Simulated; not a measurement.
# GaH7SSi2: a spread of methods and bases

Aim: run GaH7SSi2 under a spread of inputs, and see what each costs and gives.

Computed with an electronic-structure code, Gaussian basis. Level: the settings change from run to run.

## Step 1: The molecule

The geometry comes from an earlier relaxation with PBE0-D4 in a triple-zeta def2 set; it is a stationary point, not always the lowest conformer.

SMILES `[SiH3][SiH2][S][GaH2]`, 11 atoms, charge 0, spin multiplicity 1.

Atoms are counted from 1 here; the program's logs count them from 0.

Bond lengths: Si1–Si2 2.350 Å, Si1–H5 1.486 Å, Si1–H6 1.489 Å, Si1–H7 1.489 Å, Si2–S3 2.145 Å, Si2–H8 1.489 Å, Si2–H9 1.487 Å, S3–Ga4 2.200 Å, Ga4–H10 1.558 Å, Ga4–H11 1.563 Å. Angles: Si2–Si1–H5 111.8°, Si2–Si1–H6 109.4°, Si2–Si1–H7 109.6°, H5–Si1–H6 108.4°, H5–Si1–H7 108.8°, H6–Si1–H7 108.7°, Si1–Si2–S3 113.4°, Si1–Si2–H8 110.0°, Si1–Si2–H9 109.4°, S3–Si2–H8 110.5°, S3–Si2–H9 105.6°, H8–Si2–H9 107.7°, Si2–S3–Ga4 100.9°, S3–Ga4–H10 115.6°, S3–Ga4–H11 117.6°, H10–Ga4–H11 126.8°.

## Step 2: SVWN5/6-31G*

Options: charge +1, multiplicity 2, relativity set to scalar.

Contents of in.yaml:

```yaml
crystal:
  periodic: [false, false, false]
  atoms:
    - {symbol: Si, position_ang: [-1.392124, 0.971898, 0.041430]}
    - {symbol: Si, position_ang: [-0.071225, -0.443481, 1.372905]}
    - {symbol: S, position_ang: [1.987484, -0.503831, 0.772142]}
    - {symbol: Ga, position_ang: [1.780333, -0.677682, -1.411617]}
    - {symbol: H, position_ang: [-2.120231, 0.217411, -1.011426]}
    - {symbol: H, position_ang: [-2.391773, 1.667247, 0.898169]}
    - {symbol: H, position_ang: [-0.527591, 1.993499, -0.610381]}
    - {symbol: H, position_ang: [-0.649719, -1.815326, 1.388250]}
    - {symbol: H, position_ang: [-0.063827, 0.059614, 2.772704]}
    - {symbol: H, position_ang: [3.114814, -0.785796, -2.208167]}
    - {symbol: H, position_ang: [0.333868, -0.683543, -2.004010]}
basis:
  gaussian: {orbitals: "6-31G*"}
total_charge: 1
magnetization: {spin_polarized: true, initial_magnetization: 1}
hamiltonian: {xc: {name: SVWN5}, pseudopotentials: {relativity: scalar}}
output: {forces: true}
```

Started as:

```console
$ dft run in.yaml --threads 4 --pin off --events-out ev --progress --plain --max-ram 10444MiB
```

The log of the run (excerpt; [...] marks lines left out):

```text
Functional definition: SVWN5
  name "SVWN5"
  cite "Dirac, Proc. Camb. Phil. Soc. 26, 376 (1930) doi:10.1017/S0305004100016108"
  cite "Slater, Phys. Rev. 81, 385 (1951) doi:10.1103/PhysRev.81.385"
  cite "Vosko, Wilk & Nusair, Can. J. Phys. 58, 1200 (1980) doi:10.1139/p80-159"
[...]
1330 factors; their error is unknown
[...]
mean field -79351.22909730 eV, -2916.1038831310 hartree, gradient 4.6e-6 eV, S^2 0.751467; 8 other end points of the search recorded, 0 dependent functions left out
[...]
reference -79351.22914526 eV, -2916.1038848932 hartree; 41, 40 occupied and 65, 66 virtual orbitals, 1330 factors
Total energy: -79351.22914526 eV, -2916.1038848932 hartree
Relativity: scalar
Atom 0 at    -1.392124     0.971898     0.041430 Å, force    -0.562388     0.682819    -0.955999 eV/Å
Atom 1 at    -0.071225    -0.443481     1.372905 Å, force     0.505995    -0.066053     0.883269 eV/Å
Atom 2 at     1.987484    -0.503831     0.772142 Å, force    -0.174621     0.263115     0.935520 eV/Å
Atom 3 at     1.780333    -0.677682    -1.411617 Å, force    -0.040295    -0.381564    -1.667676 eV/Å
Atom 4 at    -2.120231     0.217411    -1.011426 Å, force     0.088282    -0.361867    -0.051463 eV/Å
Atom 5 at    -2.391773     1.667247     0.898169 Å, force     0.059946    -0.101335     0.499827 eV/Å
Atom 6 at    -0.527591     1.993499    -0.610381 Å, force     0.294510     0.003096     0.038413 eV/Å
Atom 7 at    -0.649719    -1.815326     1.388250 Å, force    -0.164828    -0.323473    -0.397550 eV/Å
Atom 8 at    -0.063827     0.059614     2.772704 Å, force     0.044345     0.122642     0.085442 eV/Å
Atom 9 at     3.114814    -0.785796    -2.208167 Å, force    -0.077745     0.083716     0.314793 eV/Å
Atom 10 at     0.333868    -0.683543    -2.004010 Å, force     0.026800     0.078904     0.315424 eV/Å
Dipole moment:    -0.462103     0.033196     0.244823 e Å
```

Run time: 1.1 s. Hardware: 4 threads of AMD EPYC 9R45, shared host.

Largest force 1.711 eV/Å, ⟨S²⟩ 0.751.

## Step 3: B97M-V/aug-pcseg-2

Set apart from the defaults: charge +1, multiplicity 2, atoms shaken by 0.08 Å.

Contents of in.yaml:

```yaml
crystal:
  periodic: [false, false, false]
  atoms:
    - {symbol: Si, position_ang: [-1.420142, 0.982107, 0.028487]}
    - {symbol: Si, position_ang: [-0.018887, -0.466823, 1.334839]}
    - {symbol: S, position_ang: [1.950757, -0.374163, 0.834713]}
    - {symbol: Ga, position_ang: [1.767002, -0.551486, -1.362294]}
    - {symbol: H, position_ang: [-2.126813, 0.272620, -1.035098]}
    - {symbol: H, position_ang: [-2.330556, 1.573570, 0.811544]}
    - {symbol: H, position_ang: [-0.605322, 1.909445, -0.600139]}
    - {symbol: H, position_ang: [-0.487451, -1.833425, 1.467358]}
    - {symbol: H, position_ang: [-0.007362, -0.015468, 2.776594]}
    - {symbol: H, position_ang: [3.113927, -0.785520, -2.186800]}
    - {symbol: H, position_ang: [0.205121, -0.696913, -2.017374]}
basis:
  gaussian: {orbitals: aug-pcseg-2}
total_charge: 1
magnetization: {spin_polarized: true, initial_magnetization: 1}
hamiltonian: {xc: {name: B97M-V}}
```

Same command.

The log of the run (excerpt; [...] marks lines left out):

```text
Functional definition: B97M-V
  name "B97M-V"
  cite "Mardirossian & Head-Gordon, J. Chem. Phys. 142, 074111 (2015) doi:10.1063/1.4907719"
  cite "Becke, J. Chem. Phys. 107, 8554 (1997) doi:10.1063/1.475007"
  cite "Vydrov & Van Voorhis, J. Chem. Phys. 133, 244103 (2010) doi:10.1063/1.3521275"
  # Of w^i u^j: cxij and so on, Table III.
[...]
  gx(w, u) = cx00 + cx01*u + cx02*u^2 + (cx10 + cx11*u)*w
  gss(w, u) = css00 + css02*u^2 + css10*w + (css32*w^3 + css42*w^4)*u^2
  gos(w, u) = cos00 + cos01*u + cos03*u^3 + cos10*w + cos32*w^3*u^2
[...]
      + integral(e_c_pw_mod_opposite_spin*gos(b97_w_opposite, b97_u_opposite)) + vv10(b, c)
1869 factors; their error is unknown
[...]
mean field -79058.80648866 eV, -2905.3575504746 hartree, gradient 6.2e-6 eV, S^2 0.754722; 8 other end points of the search recorded, 0 dependent functions left out
reference -79058.80659693 eV, -2905.3575544535 hartree; 41, 40 occupied and 329, 330 virtual orbitals, 1869 factors
Total energy: -79058.80659693 eV, -2905.3575544535 hartree
```

It took 25 s on 4 threads of AMD EPYC 9R45, shared host; peak memory 1.6 GiB.

⟨S²⟩ 0.755.

## Step 4: B3LYP5/x2c-TZVPPall

Contents of in.yaml:

```yaml
crystal:
  periodic: [false, false, false]
  atoms:
    - {symbol: Si, position_ang: [-1.392124, 0.971898, 0.041430]}
    - {symbol: Si, position_ang: [-0.071225, -0.443481, 1.372905]}
    - {symbol: S, position_ang: [1.987484, -0.503831, 0.772142]}
    - {symbol: Ga, position_ang: [1.780333, -0.677682, -1.411617]}
    - {symbol: H, position_ang: [-2.120231, 0.217411, -1.011426]}
    - {symbol: H, position_ang: [-2.391773, 1.667247, 0.898169]}
    - {symbol: H, position_ang: [-0.527591, 1.993499, -0.610381]}
    - {symbol: H, position_ang: [-0.649719, -1.815326, 1.388250]}
    - {symbol: H, position_ang: [-0.063827, 0.059614, 2.772704]}
    - {symbol: H, position_ang: [3.114814, -0.785796, -2.208167]}
    - {symbol: H, position_ang: [0.333868, -0.683543, -2.004010]}
basis:
  gaussian: {orbitals: x2c-TZVPPall}
hamiltonian: {xc: {name: B3LYP5}}
output: {forces: true}
```

The command is unchanged.

The log of the run (excerpt; [...] marks lines left out):

```text
Functional definition: B3LYP5
  name "B3LYP5"
  cite "Stephens, Devlin, Chabalowski & Frisch, J. Phys. Chem. 98, 11623 (1994) doi:10.1021/j100096a001"
  cite "Becke, Phys. Rev. A 38, 3098 (1988) doi:10.1103/PhysRevA.38.3098"
  cite "Lee, Yang & Parr, Phys. Rev. B 37, 785 (1988) doi:10.1103/PhysRevB.37.785"
  cite "Vosko, Wilk & Nusair, Can. J. Phys. 58, 1200 (1980) doi:10.1139/p80-159"
[...]
1721 factors; their error is unknown
[...]
mean field -79659.59029735 eV, -2927.4359482179 hartree, gradient 3.0e-5 eV, S^2 0.000000; 0 other end points of the search recorded, 0 dependent functions left out
[...]
reference -79659.59060869 eV, -2927.4359596596 hartree; 41, 41 occupied and 231, 231 virtual orbitals, 1721 factors
Total energy: -79659.59060869 eV, -2927.4359596596 hartree
Relativity: scalar
Atom 0 at    -1.392124     0.971898     0.041430 Å, force    -0.153477     0.132869    -0.078215 eV/Å
Atom 1 at    -0.071225    -0.443481     1.372905 Å, force    -0.193431    -0.085260     0.245279 eV/Å
Atom 2 at     1.987484    -0.503831     0.772142 Å, force     0.224051    -0.012574     0.061337 eV/Å
Atom 3 at     1.780333    -0.677682    -1.411617 Å, force     0.050821    -0.047485    -0.313887 eV/Å
Atom 4 at    -2.120231     0.217411    -1.011426 Å, force     0.032912     0.061605     0.064322 eV/Å
Atom 5 at    -2.391773     1.667247     0.898169 Å, force     0.049081    -0.032710    -0.057468 eV/Å
Atom 6 at    -0.527591     1.993499    -0.610381 Å, force    -0.073562    -0.052715     0.037944 eV/Å
Atom 7 at    -0.649719    -1.815326     1.388250 Å, force     0.027808     0.078486     0.012751 eV/Å
Atom 8 at    -0.063827     0.059614     2.772704 Å, force    -0.004266    -0.039857    -0.072937 eV/Å
Atom 9 at     3.114814    -0.785796    -2.208167 Å, force    -0.123697     0.010211     0.068745 eV/Å
Atom 10 at     0.333868    -0.683543    -2.004010 Å, force     0.163761    -0.012571     0.032129 eV/Å
Dipole moment:    -0.112677    -0.023270    -0.179919 e Å
```

It took 2.4 s on 4 threads of AMD EPYC 9R45, shared host; peak memory 1 GiB.

Largest force 0.324 eV/Å, dipole 1.03 D.

## Step 5: BLYP/def2-mTZVPP

Set apart from the defaults: charge +1, multiplicity 2, atoms shaken by 0.08 Å, high accuracy.

Contents of in.yaml:

```yaml
crystal:
  periodic: [false, false, false]
  atoms:
    - {symbol: Si, position_ang: [-1.365462, 0.969094, 0.045777]}
    - {symbol: Si, position_ang: [-0.128785, -0.380502, 1.486286]}
    - {symbol: S, position_ang: [1.853389, -0.430830, 0.739569]}
    - {symbol: Ga, position_ang: [1.737985, -0.625465, -1.440057]}
    - {symbol: H, position_ang: [-2.142775, 0.132693, -1.082365]}
    - {symbol: H, position_ang: [-2.330766, 1.634855, 0.960013]}
    - {symbol: H, position_ang: [-0.528833, 1.947855, -0.584377]}
    - {symbol: H, position_ang: [-0.589335, -1.733887, 1.512349]}
    - {symbol: H, position_ang: [-0.132457, 0.091199, 2.867858]}
    - {symbol: H, position_ang: [3.112709, -0.810481, -2.232156]}
    - {symbol: H, position_ang: [0.402371, -0.665239, -1.917627]}
basis:
  gaussian: {orbitals: def2-mTZVPP}
total_charge: 1
magnetization: {spin_polarized: true, initial_magnetization: 1}
hamiltonian: {xc: {name: BLYP}}
accuracy: high
output: {forces: true}
```

The command is unchanged.

The log of the run (excerpt; [...] marks lines left out):

```text
Functional definition: BLYP
  name "BLYP"
  cite "Becke, Phys. Rev. A 38, 3098 (1988) doi:10.1103/PhysRevA.38.3098"
  cite "Lee, Yang & Parr, Phys. Rev. B 37, 785 (1988) doi:10.1103/PhysRevB.37.785"
[...]
3097 factors; integrals over basis functions are off by at most 9.6e-9 eV
[...]
mean field -79076.05423413 eV, -2905.9913934297 hartree, gradient 3.0e-8 eV, S^2 0.752449; 6 other end points of the search recorded, 0 dependent functions left out
[...]
reference -79076.05430337 eV, -2905.9913959743 hartree; 41, 40 occupied and 111, 112 virtual orbitals, 3097 factors
Total energy: -79076.05430337 eV, -2905.9913959743 hartree
Atom 0 at    -1.365462     0.969094     0.045777 Å, force    -2.268976    -0.379966    -1.706378 eV/Å
Atom 1 at    -0.128785    -0.380502     1.486286 Å, force     0.174542    -0.225062     1.041328 eV/Å
Atom 2 at     1.853389    -0.430830     0.739569 Å, force     1.022751     0.641928     1.656707 eV/Å
Atom 3 at     1.737985    -0.625465    -1.440057 Å, force     2.966197    -0.710660    -1.722573 eV/Å
Atom 4 at    -2.142775     0.132693    -1.082365 Å, force     0.911679     0.596264     1.236446 eV/Å
Atom 5 at    -2.330766     1.634855     0.960013 Å, force     0.035069    -0.061889     0.234223 eV/Å
Atom 6 at    -0.528833     1.947855    -0.584377 Å, force     0.702886     0.612751    -0.358949 eV/Å
Atom 7 at    -0.589335    -1.733887     1.512349 Å, force    -0.631972    -1.129955    -0.327394 eV/Å
Atom 8 at    -0.132457     0.091199     2.867858 Å, force     0.134783     0.389885     0.322641 eV/Å
Atom 9 at     3.112709    -0.810481    -2.232156 Å, force    -0.415878     0.153160     0.522125 eV/Å
Atom 10 at     0.402371    -0.665239    -1.917627 Å, force    -2.631080     0.113544    -0.898176 eV/Å
Dipole moment:    -0.429801     0.083051     0.228142 e Å
```

Wall time 4.5 s (4 threads of AMD EPYC 9R45, shared host); peak memory 0.73 GiB.

Largest force 3.503 eV/Å, ⟨S²⟩ 0.752.

## Step 6: SVWN5/6-31G

This run has atoms shaken by 0.08 Å, high accuracy, the search for lower states set to off.

Contents of in.yaml:

```yaml
crystal:
  periodic: [false, false, false]
  atoms:
    - {symbol: Si, position_ang: [-1.452831, 0.934609, 0.041299]}
    - {symbol: Si, position_ang: [0.043164, -0.524165, 1.237630]}
    - {symbol: S, position_ang: [2.020105, -0.498854, 0.651620]}
    - {symbol: Ga, position_ang: [1.710041, -0.608868, -1.560123]}
    - {symbol: H, position_ang: [-2.117897, 0.202386, -0.912675]}
    - {symbol: H, position_ang: [-2.466935, 1.729924, 0.757718]}
    - {symbol: H, position_ang: [-0.687708, 1.888664, -0.452282]}
    - {symbol: H, position_ang: [-0.690337, -1.747981, 1.461240]}
    - {symbol: H, position_ang: [0.000558, 0.249142, 2.795028]}
    - {symbol: H, position_ang: [3.118399, -0.721498, -2.224479]}
    - {symbol: H, position_ang: [0.423473, -0.639873, -1.874308]}
basis:
  gaussian: {orbitals: 6-31G}
hamiltonian: {xc: {name: SVWN5}}
accuracy: high
scf: {lower_state_search: off}
```

Same command.

The log of the run (excerpt; [...] marks lines left out):

```text
Functional definition: SVWN5
  name "SVWN5"
  cite "Dirac, Proc. Camb. Phil. Soc. 26, 376 (1930) doi:10.1017/S0305004100016108"
  cite "Slater, Phys. Rev. 81, 385 (1951) doi:10.1103/PhysRev.81.385"
  cite "Vosko, Wilk & Nusair, Can. J. Phys. 58, 1200 (1980) doi:10.1139/p80-159"
[...]
1835 factors; integrals over basis functions are off by at most 1.9e-8 eV
[...]
mean field -78884.54470903 eV, -2898.9535481919 hartree, gradient 3.4e-8 eV, S^2 0.000000; 0 other end points of the search recorded, 0 dependent functions left out
reference -78884.54471410 eV, -2898.9535483782 hartree; 41, 41 occupied and 41, 41 virtual orbitals, 1835 factors
Total energy: -78884.54471410 eV, -2898.9535483782 hartree
Checks for a lower state left out: stability, starts, cluster_reference, orbital_swaps, neighbouring_geometries, increment
```

It took 0.65 s on 4 threads of AMD EPYC 9R45, shared host.

## Step 7: HF/ANO-RCC-VTZP

Options: the search for lower states set to full.

Contents of in.yaml:

```yaml
crystal:
  periodic: [false, false, false]
  atoms:
    - {symbol: Si, position_ang: [-1.392124, 0.971898, 0.041430]}
    - {symbol: Si, position_ang: [-0.071225, -0.443481, 1.372905]}
    - {symbol: S, position_ang: [1.987484, -0.503831, 0.772142]}
    - {symbol: Ga, position_ang: [1.780333, -0.677682, -1.411617]}
    - {symbol: H, position_ang: [-2.120231, 0.217411, -1.011426]}
    - {symbol: H, position_ang: [-2.391773, 1.667247, 0.898169]}
    - {symbol: H, position_ang: [-0.527591, 1.993499, -0.610381]}
    - {symbol: H, position_ang: [-0.649719, -1.815326, 1.388250]}
    - {symbol: H, position_ang: [-0.063827, 0.059614, 2.772704]}
    - {symbol: H, position_ang: [3.114814, -0.785796, -2.208167]}
    - {symbol: H, position_ang: [0.333868, -0.683543, -2.004010]}
basis:
  gaussian: {orbitals: ANO-RCC-VTZP}
hamiltonian: {xc: {name: HF}}
scf: {lower_state_search: full}
output: {forces: true}
```

The command is unchanged.

The log of the run (excerpt; [...] marks lines left out):

```text
Functional definition: HF
  name "HF"
  cite "Fock, Z. Phys. 61, 126 (1930) doi:10.1007/BF01340294"
  parent pbe
[...]
1458 factors; integrals over basis functions are off by at most 7.0e-4 eV
[...]
mean field -79567.81537800 eV, -2924.0632821392 hartree, gradient 6.1e-5 eV, S^2 0.000000; 0 other end points of the search recorded, 0 dependent functions left out
[...]
reference -79567.81537800 eV, -2924.0632821392 hartree; 41, 41 occupied and 202, 202 virtual orbitals, 1458 factors
Total energy: -79567.81537800 eV, -2924.0632821392 hartree
Relativity: scalar
Atom 0 at    -1.392124     0.971898     0.041430 Å, force    -0.313297     0.296349    -0.207870 eV/Å
Atom 1 at    -0.071225    -0.443481     1.372905 Å, force    -0.093357    -0.233538     0.539633 eV/Å
Atom 2 at     1.987484    -0.503831     0.772142 Å, force     0.071082    -0.008947     0.085815 eV/Å
Atom 3 at     1.780333    -0.677682    -1.411617 Å, force     0.156660    -0.061288    -0.311570 eV/Å
Atom 4 at    -2.120231     0.217411    -1.011426 Å, force     0.074570     0.110247     0.142430 eV/Å
Atom 5 at    -2.391773     1.667247     0.898169 Å, force     0.120971    -0.078406    -0.108470 eV/Å
Atom 6 at    -0.527591     1.993499    -0.610381 Å, force    -0.127377    -0.107086     0.070300 eV/Å
Atom 7 at    -0.649719    -1.815326     1.388250 Å, force     0.084897     0.183436    -0.010941 eV/Å
Atom 8 at    -0.063827     0.059614     2.772704 Å, force    -0.020164    -0.079138    -0.190014 eV/Å
Atom 9 at     3.114814    -0.785796    -2.208167 Å, force    -0.126800     0.006829    -0.001473 eV/Å
Atom 10 at     0.333868    -0.683543    -2.004010 Å, force     0.172815    -0.028458    -0.007838 eV/Å
Dipole moment:    -0.153700    -0.029385    -0.247318 e Å
```

It took 8 s on 4 threads of AMD EPYC 9R45, shared host; peak memory 0.89 GiB.

Largest force 0.595 eV/Å, dipole 1.41 D.

## Step 8: revPBE0/cc-pVTZ-DK

Options: density fitting with cc-pVTZ-jkfit, the search for lower states set to light.

Edit in.yaml of step 7 so:

```diff
@@ -15,5 +15,5 @@
 basis:
-  gaussian: {orbitals: ANO-RCC-VTZP}
-hamiltonian: {xc: {name: HF}}
-scf: {lower_state_search: full}
+  gaussian: {orbitals: cc-pVTZ-DK, fitting: {mean_field: cc-pVTZ-jkfit}}
+hamiltonian: {xc: {name: revPBE0}}
+scf: {lower_state_search: light}
 output: {forces: true}
```

The command is unchanged.

The log of the run (excerpt; [...] marks lines left out):

```text
Functional definition: revPBE0
  name "revPBE0"
  cite "Zhang & Yang, Phys. Rev. Lett. 80, 890 (1998) doi:10.1103/PhysRevLett.80.890"
  cite "Adamo & Barone, J. Chem. Phys. 110, 6158 (1999) doi:10.1063/1.478522"
  cite "Perdew, Burke & Ernzerhof, Phys. Rev. Lett. 77, 3865 (1996) doi:10.1103/PhysRevLett.77.3865"
[...]
780 factors; integrals over basis functions are off by at most 7.4e-1 eV
[...]
mean field -79657.15876941 eV, -2927.3465912142 hartree, gradient 5.4e-5 eV, S^2 0.000000; 0 other end points of the search recorded, 0 dependent functions left out
[...]
reference -79657.15881898 eV, -2927.3465930362 hartree; 41, 41 occupied and 202, 202 virtual orbitals, 780 factors
Total energy: -79657.15881898 eV, -2927.3465930362 hartree
Relativity: scalar
Atom 0 at    -1.392124     0.971898     0.041430 Å, force    -0.058281     0.048157    -0.018810 eV/Å
Atom 1 at    -0.071225    -0.443481     1.372905 Å, force    -0.102664    -0.022287     0.076495 eV/Å
Atom 2 at     1.987484    -0.503831     0.772142 Å, force     0.213834    -0.012755     0.006477 eV/Å
Atom 3 at     1.780333    -0.677682    -1.411617 Å, force     0.017255    -0.029668    -0.195921 eV/Å
Atom 4 at    -2.120231     0.217411    -1.011426 Å, force    -0.044350    -0.021061    -0.041816 eV/Å
Atom 5 at    -2.391773     1.667247     0.898169 Å, force    -0.049212     0.035542     0.032824 eV/Å
Atom 6 at    -0.527591     1.993499    -0.610381 Å, force     0.017608     0.052263    -0.025910 eV/Å
Atom 7 at    -0.649719    -1.815326     1.388250 Å, force    -0.027988    -0.063687     0.010584 eV/Å
Atom 8 at    -0.063827     0.059614     2.772704 Å, force    -0.001303     0.017029     0.066986 eV/Å
Atom 9 at     3.114814    -0.785796    -2.208167 Å, force    -0.100853     0.008038     0.060360 eV/Å
Atom 10 at     0.333868    -0.683543    -2.004010 Å, force     0.135954    -0.011571     0.028731 eV/Å
Dipole moment:    -0.119950    -0.025206    -0.201393 e Å
```

It took 1.4 s on 4 threads of AMD EPYC 9R45, shared host; peak memory 0.57 GiB.

Largest force 0.214 eV/Å, dipole 1.13 D.

(Part 1 of 2 ends here.)
